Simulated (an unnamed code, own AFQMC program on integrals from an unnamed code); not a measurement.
# TiSi (singlet): AFQMC on the coupled-cluster ladder at distance Ti1–Si2 = 2.187 Å, def2-SVP

Aim: compute TiSi (singlet) with auxiliary-field quantum Monte Carlo on the same integrals as coupled cluster, and set the energies side by side.

Program: unnamed code, Gaussian basis, and an in-house AFQMC program on its integrals; all values are calculated. Level of theory: def2-SVP, frozen cores. These are calculated values, not measurements.

The runs, in order: PBE (unrestricted); r2SCAN (unrestricted); PBE0 (unrestricted); B3LYP (unrestricted); wB97M-V (unrestricted); B2PLYP (unrestricted); CCSD(T) on RHF; CCSDT(Q) on RHF; Phaseless AFQMC, single-determinant trial on RHF; Free-projection AFQMC, CISD trial on RHF; Phaseless AFQMC, CISD trial on RHF; Phaseless AFQMC, single-determinant trial on RHF; UHF; CCSD(T) on UHF; CCSDT(Q) on UHF; Phaseless AFQMC, CISD trial on UHF; Phaseless AFQMC, single-determinant trial on UHF; Phaseless AFQMC, CISD trial on UHF; Phaseless AFQMC, single-determinant trial on UHF.

16 further runs of the same task are left out: 16 that didn't finish.

### Step 1. The geometry

The geometry derives from a PBE0/def2-TZVP stationary point (not a proven minimum). One bond is set to the value named and the two fragments are kept rigid.

2 atoms, charge 0, spin multiplicity 1.

Atoms are counted from 1 here; the program's logs count them from 0.

Bond lengths: Ti1–Si2 2.187 Å.

### Step 2. PBE (unrestricted)

File in.yaml:

```yaml
crystal:
  periodic: [false, false, false]
  atoms:
    - {symbol: Ti, position_ang: [0.000000, 0.000000, 0.000000]}
    - {symbol: Si, position_ang: [0.000000, 0.000000, 2.187442]}
basis:
  gaussian: {orbitals: def2-SVP}
magnetization: {spin_polarized: true, initial_magnetization: 0}
hamiltonian: {xc: {name: PBE}}
output: {orbitals: {seedname: orbitals}}
```

Launch:

```console
$ dft run in.yaml --threads 1 --pin off --events-out ev --progress --plain --max-ram 1382MiB
```

The program printed (excerpt; [...] marks lines left out):

```text
Functional definition: PBE
  name "PBE"
  cite "Perdew, Burke & Ernzerhof, Phys. Rev. Lett. 77, 3865 (1996) doi:10.1103/PhysRevLett.77.3865"
  parent pbe
[...]
576 factors; their error is unknown
[...]
mean field -30972.41374085 eV, -1138.2152111200 hartree, gradient 2.1e-6 eV, S^2 0.611012; 26 other end points of the search recorded, 0 dependent functions left out
reference -30972.41377823 eV, -1138.2152124940 hartree; 18, 18 occupied and 31, 31 virtual orbitals, 576 factors
Total energy: -30972.41377823 eV, -1138.2152124940 hartree
```

It took 49 s on 1 thread of Arm Neoverse V1, shared host.

From the report: ⟨S²⟩ of the determinant 0.611 (pure singlet: 0.00). The determinant is far from a pure spin state, so its energy mixes those of several spin states (harmless only where they are near-degenerate, as at dissociation).

### Step 3. r2SCAN (unrestricted)

Edit in.yaml of step 2 so:

```diff
@@ -8,3 +8,2 @@
 magnetization: {spin_polarized: true, initial_magnetization: 0}
-hamiltonian: {xc: {name: PBE}}
-output: {orbitals: {seedname: orbitals}}
+hamiltonian: {xc: {name: r2SCAN}}
```

The command is unchanged.

The program printed (excerpt; [...] marks lines left out):

```text
Functional definition: r2SCAN
  name "r2SCAN"
  cite "Furness, Kaplan, Ning, Perdew & Sun, J. Phys. Chem. Lett. 11, 8208 (2020) doi:10.1021/acs.jpclett.0c02405"
  cite "Furness, Kaplan, Ning, Perdew & Sun, J. Phys. Chem. Lett. 11, 9248 (2020) doi:10.1021/acs.jpclett.0c03077"
  parent r2scan
[...]
576 factors; their error is unknown
[...]
mean field -30980.68287643 eV, -1138.5190962479 hartree, gradient 8.8e-6 eV, S^2 1.446577; 30 other end points of the search recorded, 0 dependent functions left out
reference -30980.68289879 eV, -1138.5190970694 hartree; 18, 18 occupied and 31, 31 virtual orbitals, 576 factors
Total energy: -30980.68289879 eV, -1138.5190970694 hartree
```

Run time: 2.4 min. Hardware: 1 thread of Arm Neoverse V1, shared host.

From the report: ⟨S²⟩ of the determinant 1.447 (pure singlet: 0.00). The determinant is far from a pure spin state, so its energy mixes those of several spin states (harmless only where they are near-degenerate, as at dissociation).

### Step 4. PBE0 (unrestricted)

Edit in.yaml of step 3 so:

```diff
@@ -8,2 +8,3 @@
 magnetization: {spin_polarized: true, initial_magnetization: 0}
-hamiltonian: {xc: {name: r2SCAN}}
+hamiltonian: {xc: {name: PBE0}}
+output: {orbitals: {seedname: orbitals}}
```

Launched as before.

The program printed (excerpt; [...] marks lines left out):

```text
Functional definition: PBE0
  name "PBE0"
  cite "Adamo & Barone, J. Chem. Phys. 110, 6158 (1999) doi:10.1063/1.478522"
  cite "Perdew, Burke & Ernzerhof, Phys. Rev. Lett. 77, 3865 (1996) doi:10.1103/PhysRevLett.77.3865"
  parent pbe
[...]
516 factors; integrals over basis functions are off by at most 8.2e-4 eV
[...]
mean field -30973.33149104 eV, -1138.2489378174 hartree, gradient 6.4e-6 eV, S^2 1.537525; 18 other end points of the search recorded, 0 dependent functions left out
reference -30973.33152617 eV, -1138.2489391085 hartree; 18, 18 occupied and 31, 31 virtual orbitals, 516 factors
Total energy: -30973.33152617 eV, -1138.2489391085 hartree
```

Run time: 35 s. Hardware: 1 thread of Arm Neoverse V1, shared host.

From the report: ⟨S²⟩ of the determinant 1.538 (pure singlet: 0.00). The determinant is far from a pure spin state, so its energy mixes those of several spin states (harmless only where they are near-degenerate, as at dissociation).

### Step 5. B3LYP (unrestricted)

Edit in.yaml of step 4 so:

```diff
@@ -8,3 +8,2 @@
 magnetization: {spin_polarized: true, initial_magnetization: 0}
-hamiltonian: {xc: {name: PBE0}}
-output: {orbitals: {seedname: orbitals}}
+hamiltonian: {xc: {name: B3LYP}}
```

Same command.

The program printed (excerpt; [...] marks lines left out):

```text
Functional definition: B3LYP
  name "B3LYP"
  cite "Stephens, Devlin, Chabalowski & Frisch, J. Phys. Chem. 98, 11623 (1994) doi:10.1021/j100096a001"
  cite "Becke, Phys. Rev. A 38, 3098 (1988) doi:10.1103/PhysRevA.38.3098"
  cite "Lee, Yang & Parr, Phys. Rev. B 37, 785 (1988) doi:10.1103/PhysRevB.37.785"
  cite "Vosko, Wilk & Nusair, Can. J. Phys. 58, 1200 (1980) doi:10.1139/p80-159"
[...]
516 factors; integrals over basis functions are off by at most 8.2e-4 eV
[...]
mean field -30983.04989742 eV, -1138.6060826647 hartree, gradient 7.6e-6 eV, S^2 1.126667; 22 other end points of the search recorded, 0 dependent functions left out
reference -30983.05009200 eV, -1138.6060898154 hartree; 18, 18 occupied and 31, 31 virtual orbitals, 516 factors
Total energy: -30983.05009200 eV, -1138.6060898154 hartree
```

It took 49 s on 1 thread of Arm Neoverse V1, shared host.

From the report: ⟨S²⟩ of the determinant 1.127 (pure singlet: 0.00). The determinant is far from a pure spin state, so its energy mixes those of several spin states (harmless only where they are near-degenerate, as at dissociation).

### Step 6. wB97M-V (unrestricted)

Edit in.yaml of step 5 so:

```diff
@@ -8,2 +8,3 @@
 magnetization: {spin_polarized: true, initial_magnetization: 0}
-hamiltonian: {xc: {name: B3LYP}}
+hamiltonian: {xc: {name: wB97M-V}}
+output: {orbitals: {seedname: orbitals}}
```

Launched as before.

The program printed (excerpt; [...] marks lines left out):

```text
Functional definition: wB97M-V
  name "wB97M-V"
  cite "Mardirossian & Head-Gordon, J. Chem. Phys. 144, 214110 (2016) doi:10.1063/1.4952647"
  cite "Becke, J. Chem. Phys. 107, 8554 (1997) doi:10.1063/1.475007"
  cite "Vydrov & Van Voorhis, J. Chem. Phys. 133, 244103 (2010) doi:10.1063/1.3521275"
  # Of w^i u^j: cxij and so on, Table III.
[...]
  gx(w, u) = 1 - cx + cx01*u + cx10*w
[...]
516 factors; integrals over basis functions are off by at most 8.2e-4 eV
134 factors; integrals over basis functions are off by at most 2.5e-4 eV
[...]
mean field -30979.80739224 eV, -1138.4869227973 hartree, gradient 8.5e-6 eV, S^2 1.118336; 13 other end points of the search recorded, 0 dependent functions left out
reference -30979.80743608 eV, -1138.4869244084 hartree; 18, 18 occupied and 31, 31 virtual orbitals, 516 factors
Total energy: -30979.80743608 eV, -1138.4869244084 hartree
```

It took 2.6 min on 1 thread of Arm Neoverse V1, shared host; peak memory 0.29 GiB.

From the report: ⟨S²⟩ of the determinant 1.118 (pure singlet: 0.00). The determinant is far from a pure spin state, so its energy mixes those of several spin states (harmless only where they are near-degenerate, as at dissociation).

### Step 7. B2PLYP (unrestricted)

Edit in.yaml of step 6 so:

```diff
@@ -8,3 +8,3 @@
 magnetization: {spin_polarized: true, initial_magnetization: 0}
-hamiltonian: {xc: {name: wB97M-V}}
-output: {orbitals: {seedname: orbitals}}
+hamiltonian: {xc: {name: B2PLYP}}
+correlation: {electrons: outside_noble_gas}
```

The command is unchanged.

The program printed (excerpt; [...] marks lines left out):

```text
Functional definition: B2PLYP
  name "B2PLYP"
  cite "Grimme, J. Chem. Phys. 124, 034108 (2006) doi:10.1063/1.2148954"
  cite "Becke, Phys. Rev. A 38, 3098 (1988) doi:10.1103/PhysRevA.38.3098"
  cite "Lee, Yang & Parr, Phys. Rev. B 37, 785 (1988) doi:10.1103/PhysRevB.37.785"
[...]
516 factors; integrals over basis functions are off by at most 8.2e-4 eV
[...]
mean field -30970.34875581 eV, -1138.1393243196 hartree, gradient 3.3e-8 eV, S^2 2.163874; 18 other end points of the search recorded, 0 dependent functions left out
14 core orbitals not correlated: weight in the atoms' cores, before any rotation towards them, 0.999 or more for the frozen orbitals, at most 0.001 for the correlated occupied ones
reference -30970.34887943 eV, -1138.1393288626 hartree; 4, 4 occupied and 31, 31 virtual orbitals, 516 factors
second order -3.98444600 eV of doubles, -0.00000000 eV of singles
Total energy: -30971.42467985 eV, -1138.1788637989 hartree
```

It took 61 s on 1 thread of Arm Neoverse V1, shared host.

From the report: ⟨S²⟩ of the determinant 2.164 (pure singlet: 0.00). The determinant is far from a pure spin state, so its energy mixes those of several spin states (harmless only where they are near-degenerate, as at dissociation).

### Step 8. CCSD(T) on RHF

File in.yaml:

```yaml
crystal:
  periodic: [false, false, false]
  atoms:
    - {symbol: Ti, position_ang: [0.000000, 0.000000, 0.000000]}
    - {symbol: Si, position_ang: [0.000000, 0.000000, 2.187442]}
basis:
  gaussian: {orbitals: def2-SVP}
magnetization: {spin_polarized: false}
correlation: {method: ccsd_t, electrons: outside_noble_gas, hamiltonian_folder: ham}
```

Launched as before.

The program printed (excerpt; [...] marks lines left out):

```text
Functional definition: HF
  name "HF"
  cite "Fock, Z. Phys. 61, 126 (1930) doi:10.1007/BF01340294"
  parent pbe
[...]
516 factors; integrals over basis functions are off by at most 8.2e-4 eV
[...]
mean field -30937.11600050 eV, -1136.9180430881 hartree, gradient 7.8e-6 eV, S^2 0.000000; 24 other end points of the search recorded, 0 dependent functions left out; unrestricted orbitals would lower it
[...]
second order -6.96905626 eV of doubles, -0.00000000 eV of singles
cycle   1  -6.75549678 eV  change   -1.0e-5 eV  update   5.5e-6
cycle   2  -6.75549257 eV  change    4.2e-6 eV  update   4.2e-6
perturbative correction -0.68853354 eV, -0.0253031410 hartree
WARN: the results are in doubt because among natural orbitals full CI differs from the method by -0.166 eV
Total energy: -30944.26200433 eV, -1137.1806538851 hartree
In doubt: among natural orbitals full CI differs from the method by -0.166 eV
```

It took 21 s on 1 thread of Arm Neoverse V1, shared host.

From the report: correlation -7.4440 eV; T1 0.067; largest double amplitude 0.20. Mind the lines of doubt at the end of the log.

This run also writes the integrals to the folder ham.

### Step 9. CCSDT(Q) on RHF

Edit in.yaml of step 8 so:

```diff
@@ -8,2 +8,2 @@
 magnetization: {spin_polarized: false}
-correlation: {method: ccsd_t, electrons: outside_noble_gas, hamiltonian_folder: ham}
+correlation: {method: ccsdt_q, electrons: outside_noble_gas}
```

Same command.

The program printed (excerpt; [...] marks lines left out):

```text
Functional definition: HF
  name "HF"
  cite "Fock, Z. Phys. 61, 126 (1930) doi:10.1007/BF01340294"
  parent pbe
[...]
851 factors; integrals over basis functions are off by at most 1.1e-7 eV
[...]
mean field -30937.11602962 eV, -1136.9180441581 hartree, gradient 9.6e-6 eV, S^2 0.000000; 25 other end points of the search recorded, 0 dependent functions left out; unrestricted orbitals would lower it
[...]
reference -30936.81800477 eV, -1136.9070919470 hartree; 4, 4 occupied and 31, 31 virtual orbitals, 851 factors
second order -6.96908771 eV of doubles, -0.00000000 eV of singles
cycle   1  -5.67929013 eV  change     1.3e0 eV  update   2.7e-1
[...]
cycle  33  -7.50969615 eV  change   -3.2e-7 eV  update   4.1e-7
perturbative correction -0.20894716 eV, -0.0076786666 hartree
Total energy: -30944.53664809 eV, -1137.1907468570 hartree
```

Run time: 30 s. Hardware: 1 thread of Arm Neoverse V1, shared host.

From the report: correlation -7.7186 eV; T1 0.061; largest double amplitude 0.25.

### Step 10. Phaseless AFQMC, single-determinant trial on RHF

It reads the integrals that the CCSD(T) run on this determinant wrote.

Launch:

```console
$ afqmc ham --method phaseless --trial hf --walkers 160 --populations 1 --least-time 40 --time-step 0.005 --steps-per-block 20 --equilibration-blocks 160 --max-blocks 600 --target-error 0.00102 --factor-cut 1e-05 --seed 3814 --taylor-order 6
```

The program printed:

```text
orbitals 35  electrons 4 4  factors 295 of 516
reference energy -1136.90709097 Eh
CCSD correlation -0.24825990 Eh in 20 cycles, weight of the determinant in the CISD state 0.7175
energy of the start -1136.907091 Eh
 block  time / (1/Eh)  mean weight  energy / Eh
     1     0.100  1.0010  -1136.937038
     2     0.200  1.0012  -1136.961275
     3     0.300  1.0008  -1136.988091
     4     0.400  1.0022  -1137.010788
     5     0.500  1.0012  -1137.025469
     6     0.600  1.0003  -1137.037442
     7     0.700  1.0013  -1137.048783
     8     0.800  1.0010  -1137.048578
     9     0.900  1.0011  -1137.059939
    10     1.000  1.0008  -1137.061150
    20     2.000  1.0010  -1137.171779
    39     3.900  0.9999  -1137.110998
    58     5.800  1.0000  -1137.168339
    77     7.700  0.9996  -1137.127819
    96     9.600  0.9999  -1137.217919
   115    11.500  1.0004  -1137.152730
   134    13.400  1.0015  -1137.178275
   153    15.300  0.9989  -1137.158437
   172    17.200  1.0004  -1137.186020
   191    19.100  1.0017  -1137.192728
   210    21.000  1.0004  -1137.207284
   229    22.900  1.0003  -1137.205817
   248    24.800  0.9999  -1137.179344
   267    26.700  0.9998  -1137.129050
   286    28.600  0.9978  -1137.108042
   305    30.500  1.0002  -1137.124794
   324    32.400  0.9972  -1137.200848
   343    34.300  1.0004  -1137.153707
   362    36.200  1.0005  -1137.147832
   381    38.100  0.9988  -1137.216694
   400    40.000  0.9997  -1137.145898
   419    41.900  1.0001  -1137.121644
   438    43.800  0.9992  -1137.162280
   457    45.700  1.0004  -1137.143872
   476    47.600  0.9994  -1137.131072
   495    49.500  1.0006  -1137.097857
   514    51.400  0.9991  -1137.178707
   533    53.300  1.0002  -1137.101204
   552    55.200  0.9999  -1137.119520
   571    57.100  0.9999  -1137.219756
   590    59.000  0.9998  -1137.112682
   609    60.900  0.9994  -1137.133870
   628    62.800  1.0016  -1137.201449
   647    64.700  0.9998  -1137.167449
   666    66.600  0.9989  -1137.193408
   685    68.500  0.9990  -1137.209983
   704    70.400  1.0007  -1137.168204
   723    72.300  0.9982  -1137.128420
   742    74.200  0.9998  -1137.160625
blocks merged  error / Eh  count
     1  0.001614  600
     2  0.002127  300
     4  0.002780  150
     8  0.003672  75
    16  0.004652  37
    32  0.005781  18
    64  0.007200  9
energy -1137.162603 +/- 0.005781 Eh
```

Hardware: 1 thread of Arm Neoverse V1, shared host.

Energy -30943.7708 ± 0.1573 eV. The run doesn't count as converged. Caveats: constraint bias not in the error; error above the target; large difference. The error still grows with block length (0.1266 to 0.1959 eV), so the bar may be too small.

### Step 11. Free-projection AFQMC, CISD trial on RHF

It reads the integrals that the CCSD(T) run on this determinant wrote.

Launch:

```console
$ afqmc ham --method free --trial cisd --walkers 80 --time-step 0.03 --max-blocks 80 --target-error 0.00034 --factor-cut 1e-05 --seed 6500 --times 0,0.3,0.6,1.2,1.8,2.4,3.6,4.8,6 --taylor-order 8
```

The program printed:

```text
orbitals 35  electrons 4 4  factors 295 of 516
reference energy -1136.90709097 Eh
CCSD correlation -0.24825990 Eh in 20 cycles, weight of the determinant in the CISD state 0.7175
repeat  energy at the last time / Eh  error
    10  -1137.184420  0.003755
    20  -1137.182826  0.004520
    30  -1137.185575  0.004266
    40  -1137.186495  0.003980
    50  -1137.185953  0.003421
    60  -1137.185733  0.003028
    70  -1137.186414  0.002785
    80  -1137.187324  0.002558
time / (1/Eh)  energy / Eh  error  mean overlap
  0.00  -1137.154684  0.001154  1.3983
  0.30  -1137.165744  0.001057  1.3959
  0.60  -1137.169950  0.001002  1.4086
  1.20  -1137.176845  0.000996  1.4269
  1.80  -1137.177646  0.001105  1.4875
  2.40  -1137.179507  0.001116  1.5120
  3.60  -1137.183945  0.001594  1.5941
  4.80  -1137.183841  0.001808  1.6531
  6.00  -1137.187324  0.002558  1.6705
energy -1137.187324 +/- 0.002558 Eh
```

Energy -30944.4435 ± 0.0696 eV. The run doesn't count as converged. Caveats: remainder of the start not in the error; error above the target; large difference.

### Step 12. Phaseless AFQMC, CISD trial on RHF (settings varied)

It reads the integrals that the CCSD(T) run on this determinant wrote.

Launch:

```console
$ afqmc ham --method phaseless --trial cisd --walkers 160 --populations 1 --least-time 40 --time-step 0.01 --steps-per-block 50 --equilibration-blocks 6 --max-blocks 40 --target-error 0.00068 --factor-cut 1e-05 --seed 1339 --taylor-order 8
```

The program printed:

```text
orbitals 35  electrons 4 4  factors 295 of 516
reference energy -1136.90709097 Eh
CCSD correlation -0.24825990 Eh in 20 cycles, weight of the determinant in the CISD state 0.7175
energy of the start -1137.155351 Eh
 block  time / (1/Eh)  mean weight  energy / Eh
     1     0.500  0.9986  -1137.153075
     2     1.000  0.9998  -1137.154969
     3     1.500  0.9993  -1137.159074
     4     2.000  1.0005  -1137.165189
     5     2.500  0.9990  -1137.165559
     6     3.000  0.9992  -1137.171467
     7     3.500  1.0002  -1137.179707
     8     4.000  0.9992  -1137.177311
     9     4.500  0.9993  -1137.174617
    10     5.000  1.0009  -1137.171405
    11     5.500  1.0004  -1137.174858
    12     6.000  0.9964  -1137.170779
    13     6.500  1.0007  -1137.178420
    14     7.000  1.0001  -1137.173870
    15     7.500  1.0030  -1137.183780
    16     8.000  1.0010  -1137.202423
    17     8.500  0.9975  -1137.199919
    18     9.000  0.9994  -1137.177118
    19     9.500  1.0010  -1137.189348
    20    10.000  1.0005  -1137.213379
    21    10.500  1.0020  -1137.197835
    22    11.000  1.0007  -1137.171574
    23    11.500  0.9981  -1137.168577
    24    12.000  0.9981  -1137.171819
    25    12.500  1.0010  -1137.183481
    26    13.000  1.0017  -1137.164209
    27    13.500  1.0009  -1137.164976
    28    14.000  1.0026  -1137.192965
    29    14.500  1.0011  -1137.171248
    30    15.000  1.0002  -1137.147416
    31    15.500  1.0003  -1137.177584
    32    16.000  1.0001  -1137.181825
    33    16.500  0.9993  -1137.180790
    34    17.000  0.9939  -1137.177146
    35    17.500  1.0003  -1137.186347
    36    18.000  1.0019  -1137.176079
    37    18.500  1.0004  -1137.191191
    38    19.000  0.9978  -1137.177607
    39    19.500  1.0002  -1137.166557
    40    20.000  1.0034  -1137.172043
    41    20.500  1.0021  -1137.179038
    42    21.000  0.9985  -1137.167687
    43    21.500  0.9988  -1137.169760
    44    22.000  1.0018  -1137.153547
    45    22.500  1.0007  -1137.180422
    46    23.000  0.9967  -1137.183598
blocks merged  error / Eh  count
     1  0.001967  40
     2  0.002206  20
     4  0.002644  10
energy -1137.178058 +/- 0.002206 Eh
```

Energy -30944.1914 ± 0.0600 eV. The run doesn't count as converged. Caveats: constraint bias not in the error; error not settled; error above the target; large difference.

(Part 1 of 2 ends here.)
